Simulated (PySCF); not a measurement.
# HI (hydrogen iodide) at PBE/def2-TZVPPD (core potential)

Aim: the vertical electron affinity of HI (hydrogen iodide) at PBE/def2-TZVPPD (core potential), from 2 runs. The job is set up through a Python script.

The calculation is run with PySCF 2.14.0.

5 further runs of the same task are left out: 1 that didn't finish, 4 set aside as unsound or not needed. Runs told in other sessions of the task aren't counted.

**What was measured.**

From NIST CCCBDB, for the gas: dipole moment 0.45 D.

The results are compared with them further down.

## Step 1: The structure to begin with

HI has 2 atoms, charge 0, and is taken as a singlet. As SMILES, `I`. Geometry: relaxed at PBE0-D4/def2-TZVP.

Bond lengths: I1–H2 1.610 Å.

## Step 2: A single-point energy at PBE/def2-TZVPPD (core potential)

The input, calc.py:

```python
from pyscf import gto, dft

mol = gto.M(
    atom=[
    ('I', (-0.683900, 0.245800, -0.346200)),
    ('H', (0.683900, -0.245800, 0.346200)),
],
    verbose=3,
    max_memory=1860,
    ecp={'I': 'def2-svp'},
    spin=0,
    basis='def2-tzvppd',
)

mf = dft.RKS(mol, xc='pbe')
mf.grids.level = 5
mf.conv_tol = 1e-10
mf.kernel()
if not mf.converged:
    mf = mf.newton().run(mf.mo_coeff, mf.mo_occ)

e_final = mf.e_tot
print('E = %.10f Eh' % e_final)
```

Run with:

```console
$ OMP_NUM_THREADS=1 python calc.py
```

Output:

```text
converged SCF energy = -298.291799085329
E = -298.2917990853 Eh
```

Run time: 4.5 s. Hardware: 1 thread of Arm Neoverse V2, shared host; peak memory 0.34 GiB.

## Step 3: The doublet anion at the same level

The input, run.py:

```python
from pyscf import gto, dft

system = gto.M(
    atom='''
I     -1.292384     0.464495    -0.654223
H      1.292384    -0.464495     0.654223
''',
    spin=1,
    unit='bohr',
    ecp={'I': 'def2-svp'},
    charge=-1,
    verbose=4,
    max_memory=1860,
    basis='def2-tzvppd',
)

mf = dft.UKS(system, xc='pbe')
mf.grids.level = 5
mf.conv_tol = 1e-10
mf.kernel()
if not mf.converged:
    mf = mf.newton().run(mf.mo_coeff, mf.mo_occ)

e_final = mf.e_tot
print('E = %.10f Eh' % e_final)
```

Run with:

```console
$ OMP_NUM_THREADS=1 python run.py
```

Output:

```text
PySCF version 2.14.0

[INPUT] num. atoms = 2
[INPUT] num. electrons = 27
[INPUT] charge = -1
[INPUT] spin (= nelec alpha-beta = 2S) = 1
[INPUT] symmetry False subgroup None
[INPUT] Mole.unit = bohr
[INPUT] Symbol           X                Y                Z      unit          X                Y                Z       unit  Magmom
[INPUT]  1 I     -0.683900160558   0.245800168586  -0.346199902460 AA   -1.292384000000   0.464495000000  -0.654223000000 Bohr   0.0
[INPUT]  2 H      0.683900160558  -0.245800168586   0.346199902460 AA    1.292384000000  -0.464495000000   0.654223000000 Bohr   0.0

nuclear repulsion = 8.21724967875758
number of shells = 26
number of NR pGTOs = 123
number of NR cGTOs = 76
basis = def2-tzvppd
ecp = {'I': 'def2-svp'}

******** <class 'pyscf.dft.uks.UKS'> ********
method = UKS
initial guess = minao
damping factor = 0
level_shift factor = 0
DIIS = <class 'pyscf.scf.diis.CDIIS'>
diis_start_cycle = 1
diis_space = 8
diis_damp = 0
SCF conv_tol = 1e-10
SCF conv_tol_grad = None
SCF max_cycles = 50
direct_scf = True
direct_scf_tol = 1e-13
number electrons alpha = 14  beta = 13
XC library pyscf.dft.libxc version 7.0.0
    S. Lehtola, C. Steigemann, M. J.T. Oliveira, and M. A.L. Marques.,  SoftwareX 7, 1–5 (2018)
XC functionals = pbe
    J. P. Perdew, K. Burke, and M. Ernzerhof.,  Phys. Rev. Lett. 77, 3865 (1996)
    J. P. Perdew, K. Burke, and M. Ernzerhof.,  Phys. Rev. Lett. 78, 1396 (1997)
    J. P. Perdew, K. Burke, and M. Ernzerhof.,  Phys. Rev. Lett. 77, 3865 (1996)
    J. P. Perdew, K. Burke, and M. Ernzerhof.,  Phys. Rev. Lett. 78, 1396 (1997)
radial grids:
    Treutler-Ahlrichs [JCP 102, 346 (1995); DOI:10.1063/1.469408] (M4) radial grids

becke partition: Becke, JCP 88, 2547 (1988); DOI:10.1063/1.454033
pruning grids: <function nwchem_prune>
grids dens level: 5
symmetrized grids: False
atomic radii adjust function: <function treutler_atomic_radii_adjust>
small_rho_cutoff = 0
Set gradient conv threshold to 1e-05
tot grids = 70368
init E= -256.234493051772
[... the frontier-level lines of each cycle are left out ...]


cycle= 1 E= -295.976235643329  delta_E= -39.7  |g|= 2.69  |ddm|= 13.8
cycle= 2 E= -291.906037771291  delta_E= 4.07  |g|= 3.56  |ddm|=  8.4
cycle= 3 E= -298.105845420516  delta_E= -6.2  |g|= 0.368  |ddm|= 6.19
cycle= 4 E= -298.017712447148  delta_E= 0.0881  |g|= 0.507  |ddm|= 4.09
cycle= 5 E= -298.264270507004  delta_E= -0.247  |g|= 0.0762  |ddm|= 4.31
cycle= 6 E= -298.255055980883  delta_E= 0.00921  |g|= 0.126  |ddm|= 2.79
cycle= 7 E= -298.267853393195  delta_E= -0.0128  |g|= 0.0125  |ddm|= 1.98
cycle= 8 E= -298.26794692609  delta_E= -9.35e-05  |g|= 0.00836  |ddm|= 0.424
cycle= 9 E= -298.268030522866  delta_E= -8.36e-05  |g|= 0.000684  |ddm|= 0.139
cycle= 10 E= -298.268030972427  delta_E= -4.5e-07  |g|= 0.000346  |ddm|= 0.00987
cycle= 11 E= -298.268031060526  delta_E= -8.81e-08  |g|= 6.39e-05  |ddm|= 0.00297
cycle= 12 E= -298.268031066285  delta_E= -5.76e-09  |g|= 9.8e-06  |ddm|= 0.00116
cycle= 13 E= -298.268031066401  delta_E= -1.16e-10  |g|= 1.32e-05  |ddm|= 0.000576
cycle= 14 E= -298.268031066502  delta_E= -1e-10  |g|= 6.94e-06  |ddm|= 6.67e-05
cycle= 15 E= -298.268031066556  delta_E= -5.41e-11  |g|= 1.29e-06  |ddm|= 0.00011
Extra cycle  E= -298.268031066557  delta_E= -1.02e-12  |g|= 1.85e-06  |ddm|= 2.9e-05
converged SCF energy = -298.268031066557  <S^2> = 0.75168131  2S+1 = 2.0016806
E = -298.2680310666 Eh
```

Run time: 9.3 s. Hardware: 1 thread of Arm Neoverse V2, shared host; peak memory 0.35 GiB.

## Step 4: Outcome

Level: PBE/def2-TZVPPD (core potential).

```
                                         quantity          value
                         singlet HI: total energy  -298.29180 Eh
                        singlet HI: dipole moment         0.41 D
                          singlet HI: HOMO energy       -6.79 eV
                          singlet HI: LUMO energy       -1.79 eV
                        singlet HI: HOMO–LUMO gap        5.01 eV
                      doublet anion: total energy  -298.26803 Eh
doublet anion: HOMO energy (highest over α and β)        2.82 eV
 doublet anion: LUMO energy (lowest over α and β)        3.13 eV
                              doublet anion: ⟨S²⟩          0.752
vertical electron affinity (to the doublet anion)      -0.647 eV
```

**Reading.** The anion lies 0.65 eV (62.4 kJ/mol) above the neutral: the electron isn't bound at this level, and such a value depends on the basis. At PBE/def2-TZVPPD: The measured dipole moment is 0.45 D (NIST CCCBDB); the computed value is 0.04 D (10 %) too low. The HOMO (doublet anion) lies at positive energy, 2.82 eV, from the functional's self-interaction, a short basis or an electron that isn't bound; only total energies against the neutral tell.
